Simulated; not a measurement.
# CO on a C(110) slab cut from the Fd-3m phase: a probe moved over the surface at fixed height, part 2 of 2

A grid of calculations on CO on a C(110) slab cut from the Fd-3m phase (40 atoms of substrate and one adsorbate in a 2 × 2 cell), to see where the energy is lowest and how it rises around there.

DFT PBE+D3(BJ), scalar-relativistic, plane waves, PAW. The steps go on from the part before.

## (7) Grid point (1/4, 2/4) of the map's two axes

Input file input.yaml:

```yaml
crystal:
  lattice:
    - [5.0304222917, 0.0, 0.0]
    - [0.0, 7.1140914293, 0.0]
    - [0.0, 0.0, 23.8251415892]
  atoms:
    - { symbol: C, position: [0.25, 0.0, 0.1678898732] }
    - { symbol: C, position: [0.25, 0.5, 0.1678898732] }
    - { symbol: C, position: [0.75, 0.0, 0.1678898732] }
    - { symbol: C, position: [0.75, 0.5, 0.1678898732] }
    - { symbol: C, position: [0.0, 0.125, 0.1678898732] }
    - { symbol: C, position: [0.0, 0.625, 0.1678898732] }
    - { symbol: C, position: [0.5, 0.125, 0.1678898732] }
    - { symbol: C, position: [0.5, 0.625, 0.1678898732] }
    - { symbol: C, position: [0.0, 0.25, 0.2206746833] }
    - { symbol: C, position: [0.0, 0.75, 0.2206746833] }
    - { symbol: C, position: [0.5, 0.25, 0.2206746833] }
    - { symbol: C, position: [0.5, 0.75, 0.2206746833] }
    - { symbol: C, position: [0.25, 0.375, 0.2206746833] }
    - { symbol: C, position: [0.25, 0.875, 0.2206746833] }
    - { symbol: C, position: [0.75, 0.375, 0.2206746833] }
    - { symbol: C, position: [0.75, 0.875, 0.2206746833] }
    - { symbol: C, position: [0.25, 0.0011909171, 0.2733210082] }
    - { symbol: C, position: [0.25, 0.5011909171, 0.2733210082] }
    - { symbol: C, position: [0.75, 0.0011909171, 0.2733210082] }
    - { symbol: C, position: [0.75, 0.5011909171, 0.2733210082] }
    - { symbol: C, position: [0.0, 0.1238090829, 0.2733210082] }
    - { symbol: C, position: [0.0, 0.6238090829, 0.2733210082] }
    - { symbol: C, position: [0.5, 0.1238090829, 0.2733210082] }
    - { symbol: C, position: [0.5, 0.6238090829, 0.2733210082] }
    - { symbol: C, position: [0.0, 0.2547373826, 0.3275705906] }
    - { symbol: C, position: [0.0, 0.7547373826, 0.3275705906] }
    - { symbol: C, position: [0.5, 0.2547373826, 0.3275705906] }
    - { symbol: C, position: [0.5, 0.7547373826, 0.3275705906] }
    - { symbol: C, position: [0.25, 0.3702626174, 0.3275705906] }
    - { symbol: C, position: [0.25, 0.8702626174, 0.3275705906] }
    - { symbol: C, position: [0.75, 0.3702626174, 0.3275705906] }
    - { symbol: C, position: [0.75, 0.8702626174, 0.3275705906] }
    - { symbol: C, position: [0.25, 0.0143353733, 0.372511599] }
    - { symbol: C, position: [0.25, 0.5143353733, 0.372511599] }
    - { symbol: C, position: [0.75, 0.0143353733, 0.372511599] }
    - { symbol: C, position: [0.75, 0.5143353733, 0.372511599] }
    - { symbol: C, position: [0.0, 0.1106646267, 0.372511599] }
    - { symbol: C, position: [0.0, 0.6106646267, 0.372511599] }
    - { symbol: C, position: [0.5, 0.1106646267, 0.372511599] }
    - { symbol: C, position: [0.5, 0.6106646267, 0.372511599] }
    - { symbol: O, position: [0.375, 0.2643353733, 0.5068234975] }
    - { symbol: C, position: [0.375, 0.2643353733, 0.5550918361] }
basis:
  ecutwfc: 420
kpoints:
  mp_grid: { grid: [5, 4, 1] }
hamiltonian:
  xc: pbe
  pseudopotentials: { kind: paw, paw: { folder: soft_1 } }
  dispersion: d3bj
scf:
  occupations: { method: gaussian, width: 0.05 }
output:
  forces: true
  eigenvalues: true
efield:
  axis: 3
  dipole_correction: true
  ramp_width: 0.04
```

The run is started by

```console
> dft run input.yaml --threads 4 --pin off --max-ram 12288MiB --backend cpu --events-out ev --progress --plain --runs-dir out
```

Output (excerpt; [...] marks lines left out):

```text
[...]
SCF converged after 12 iterations
Free energy (F): -10828.338139 eV
[...]
E sigma→0 (E₀):  -10828.333058 eV
Entropy (-TS):   -0.010163 eV (-0.242 meV/atom)
Fermi energy:    -0.339024 eV
Dipole field:    D = 0.019279 V/Å  (p = 0.090842 e·Å, saw-weighted, corrected)
Work function:   Φ+ = 5.5724 eV   Φ− = 6.0318 eV
Levels:          The Fermi level and band energies are counted from a zero that moves with the ramp; work functions are not
[...]
--- Forces (eV/Å), atoms counted from 1 ---
  atom   1  C     -0.00026380     4.27295003     0.96645233
  atom   2  C     -0.00052248     4.27276940     0.96722117
  atom   3  C      0.00042930     4.27270744     0.96798161
  atom   4  C     -0.00018207     4.27183959     0.96825707
  atom   5  C     -0.00078932    -4.27351597     0.96793282
  atom   6  C      0.00074535    -4.27155589     0.96885755
  atom   7  C      0.00002204    -4.27324307     0.96678277
  atom   8  C      0.00056045    -4.27168111     0.96592079
[...]
--- Band table (eV; the first three rows and the last of 11) ---
[...]
```

Run time: 35 s. Hardware: 4 threads of Intel Xeon Platinum 8259CL at 2.50GHz (Skylake/Cascade Lake), shared host; peak memory 2.5 GiB.

Read from this run: work function 5.57 eV (top face), 6.03 eV (bottom face); dipole along +c 0.091 e·Å per cell.

## (8) Grid point (2/4, 1/4) of the map's two axes

Changes to input.yaml since step 7:

```diff
@@ -46,4 +46,4 @@
     - { symbol: C, position: [0.5, 0.6106646267, 0.372511599] }
-    - { symbol: O, position: [0.375, 0.2643353733, 0.5068234975] }
-    - { symbol: C, position: [0.375, 0.2643353733, 0.5550918361] }
+    - { symbol: O, position: [0.5, 0.1393353733, 0.5068234975] }
+    - { symbol: C, position: [0.5, 0.1393353733, 0.5550918361] }
 basis:
```

The run is started by

```console
> dft run input.yaml --threads 4 --pin off --max-ram 12288MiB --backend cpu --events-out ev --progress --plain --runs-dir out
```

Output (excerpt; [...] marks lines left out):

```text
[...]
SCF converged after 12 iterations
Free energy (F): -10828.321292 eV
[...]
E sigma→0 (E₀):  -10828.316238 eV
Entropy (-TS):   -0.010108 eV (-0.241 meV/atom)
Fermi energy:    -0.333115 eV
Dipole field:    D = 0.019824 V/Å  (p = 0.093411 e·Å, saw-weighted, corrected)
Work function:   Φ+ = 5.5596 eV   Φ− = 6.0319 eV
Levels:          The Fermi level and band energies are counted from a zero that moves with the ramp; work functions are not
[...]
--- Forces (eV/Å), atoms counted from 1 ---
  atom   1  C     -0.00149518     4.27427928     0.96709878
  atom   2  C      0.00002221     4.27083007     0.96780301
  atom   3  C      0.00149518     4.27427928     0.96709878
  atom   4  C     -0.00002221     4.27083007     0.96780301
  atom   5  C     -0.00000000    -4.27574825     0.96713391
  atom   6  C     -0.00000000    -4.27076386     0.97025981
  atom   7  C     -0.00000000    -4.27228461     0.96642482
  atom   8  C     -0.00000000    -4.27017198     0.96558047
[...]
--- Band table (eV; the first three rows and the last of 9) ---
[...]
```

Run time: 28 s. Hardware: 4 threads of Intel Xeon Platinum 8259CL at 2.50GHz (Skylake/Cascade Lake), shared host; peak memory 2.4 GiB.

Read from this run: work function 5.56 eV (top face), 6.03 eV (bottom face); dipole along +c 0.093 e·Å per cell.

## (9) Grid point (2/4, 3/4) of the map's two axes

Changes to input.yaml since step 8:

```diff
@@ -46,4 +46,4 @@
     - { symbol: C, position: [0.5, 0.6106646267, 0.372511599] }
-    - { symbol: O, position: [0.5, 0.1393353733, 0.5068234975] }
-    - { symbol: C, position: [0.5, 0.1393353733, 0.5550918361] }
+    - { symbol: O, position: [0.5, 0.3893353733, 0.5068234975] }
+    - { symbol: C, position: [0.5, 0.3893353733, 0.5550918361] }
 basis:
```

The run is started by

```console
> dft run input.yaml --threads 4 --pin off --max-ram 12288MiB --backend cpu --events-out ev --progress --plain --runs-dir out
```

Output (excerpt; [...] marks lines left out):

```text
Warning: RAYON_NUM_THREADS=4 ignored (pool sized by the plan → 4); use --threads N
[...]
[... 4 set-up lines as earlier in the session ...]
[...]
Crystal: 42 atoms, lattice volume = 852.628 Å³
Basis set: ecut = 420 eV, 16745 PW (Γ), exchange–correlation on 72×96×320 points (8 copies of the dense FFT grid, shifted against one another)
Bands: 127, of which v1, the nominal top of the filled ones, is band 85 counted from 1 (84 counted from 0)
[... 2 set-up lines as earlier in the session ...]
k-points: 9 of 20 (time reversal used)
[...]
SCF converged after 12 iterations
Free energy (F): -10828.336704 eV
[...]
E sigma→0 (E₀):  -10828.331627 eV
Entropy (-TS):   -0.010155 eV (-0.242 meV/atom)
Fermi energy:    -0.339999 eV
Dipole field:    D = 0.019169 V/Å  (p = 0.090321 e·Å, saw-weighted, corrected)
Work function:   Φ+ = 5.5751 eV   Φ− = 6.0318 eV
Levels:          The Fermi level and band energies are counted from a zero that moves with the ramp; work functions are not
[...]
--- Forces (eV/Å), atoms counted from 1 ---
  atom   1  C      0.00022395     4.27144488     0.96726351
  atom   2  C     -0.00070429     4.27356333     0.96735634
  atom   3  C     -0.00022395     4.27144488     0.96726351
  atom   4  C      0.00070429     4.27356333     0.96735634
  atom   5  C     -0.00000000    -4.27136831     0.96867783
  atom   6  C     -0.00000000    -4.27279621     0.96788422
  atom   7  C     -0.00000000    -4.27282527     0.96722154
  atom   8  C     -0.00000000    -4.27291101     0.96637406
[...]
--- Band table (eV; the first three rows and the last of 9) ---
[...]
```

Run time: 29 s. Hardware: 4 threads of Intel Xeon Platinum 8259CL at 2.50GHz (Skylake/Cascade Lake), shared host; peak memory 2.4 GiB.

Read from this run: work function 5.58 eV (top face), 6.03 eV (bottom face); dipole along +c 0.090 e·Å per cell.

## (10) Grid point (1/4, 3/4) of the map's two axes

Changes to input.yaml since step 9:

```diff
@@ -46,4 +46,4 @@
     - { symbol: C, position: [0.5, 0.6106646267, 0.372511599] }
-    - { symbol: O, position: [0.5, 0.3893353733, 0.5068234975] }
-    - { symbol: C, position: [0.5, 0.3893353733, 0.5550918361] }
+    - { symbol: O, position: [0.375, 0.3893353733, 0.5068234975] }
+    - { symbol: C, position: [0.375, 0.3893353733, 0.5550918361] }
 basis:
```

The run is started by

```console
> dft run input.yaml --threads 4 --pin off --max-ram 12288MiB --backend cpu --events-out ev --progress --plain --runs-dir out
```

Output (excerpt; [...] marks lines left out):

```text
Warning: RAYON_NUM_THREADS=4 ignored (pool sized by the plan → 4); use --threads N
[...]
[... 4 set-up lines as earlier in the session ...]
[...]
Crystal: 42 atoms, lattice volume = 852.628 Å³
Basis set: ecut = 420 eV, 16745 PW (Γ), exchange–correlation on 72×96×320 points (8 copies of the dense FFT grid, shifted against one another)
Bands: 127, of which v1, the nominal top of the filled ones, is band 85 counted from 1 (84 counted from 0)
Symmetry: 1 space group operations
Space group: P1 (ITA 1), of the structure as read, at distance tolerance 9.5e-5 Å
k-points: 11 of 20 (time reversal used)
[...]
SCF converged after 12 iterations
Free energy (F): -10828.335435 eV
[...]
E sigma→0 (E₀):  -10828.330358 eV
Entropy (-TS):   -0.010154 eV (-0.242 meV/atom)
Fermi energy:    -0.338260 eV
Dipole field:    D = 0.019347 V/Å  (p = 0.091162 e·Å, saw-weighted, corrected)
Work function:   Φ+ = 5.5709 eV   Φ− = 6.0318 eV
Levels:          The Fermi level and band energies are counted from a zero that moves with the ramp; work functions are not
[...]
--- Forces (eV/Å), atoms counted from 1 ---
  atom   1  C     -0.00056426     4.27127558     0.96582598
  atom   2  C      0.00027679     4.27321507     0.96669927
  atom   3  C     -0.00087695     4.27130689     0.96904309
  atom   4  C      0.00128171     4.27404530     0.96780867
  atom   5  C      0.00032720    -4.27145041     0.96837051
  atom   6  C     -0.00103050    -4.27312850     0.96769538
  atom   7  C      0.00056142    -4.27246760     0.96733767
  atom   8  C      0.00002589    -4.27318330     0.96662794
[...]
--- Band table (eV; the first three rows and the last of 11) ---
[...]
```

Wall time 35 s (4 threads of Intel Xeon Platinum 8259CL at 2.50GHz (Skylake/Cascade Lake), shared host); peak memory 2.5 GiB.

Read from this run: work function 5.57 eV (top face), 6.03 eV (bottom face); dipole along +c 0.091 e·Å per cell.

## (11) All points together

12 points were computed, 4 more follow by symmetry. Energies in meV, from the lowest computed point:

| position of O41 along the second surface vector, from above C33 ↓, position of O41 along the first surface vector, from above C33 → | 0/4 | 1/4 | 2/4 | 3/4 |
| --- | --- | --- | --- | --- |
| 3/4 | 4.8 | 3.6 | 2.3 | 3.6 |
| 2/4 | 0.0 | 0.8 | 1.7 | 0.8 |
| 1/4 | 14.9 | 16.3 | 17.7 | 16.3 |
| 0/4 | 20.2 | 19.3 | 18.3 | 19.3 |

## (12) Results

What follows sums up all 2 parts.

| quantity | value |
| --- | --- |
| lowest point | (0/4, 2/4) of the map's two axes |
| highest computed point | (0/4, 0/4) of the map's two axes, 20.2 meV above the lowest |
| time for all points | 6.1 min on 4 threads, shared host |

**Reading.** The lowest computed point is at (0/4, 2/4) of the map's two axes. The highest computed point, the top site over a surface C atom, (0/4, 0/4) of the map's two axes, lies 20.2 meV above the lowest. Spin polarisation is off in the runs that give these values; a magnetic solution could lie lower.
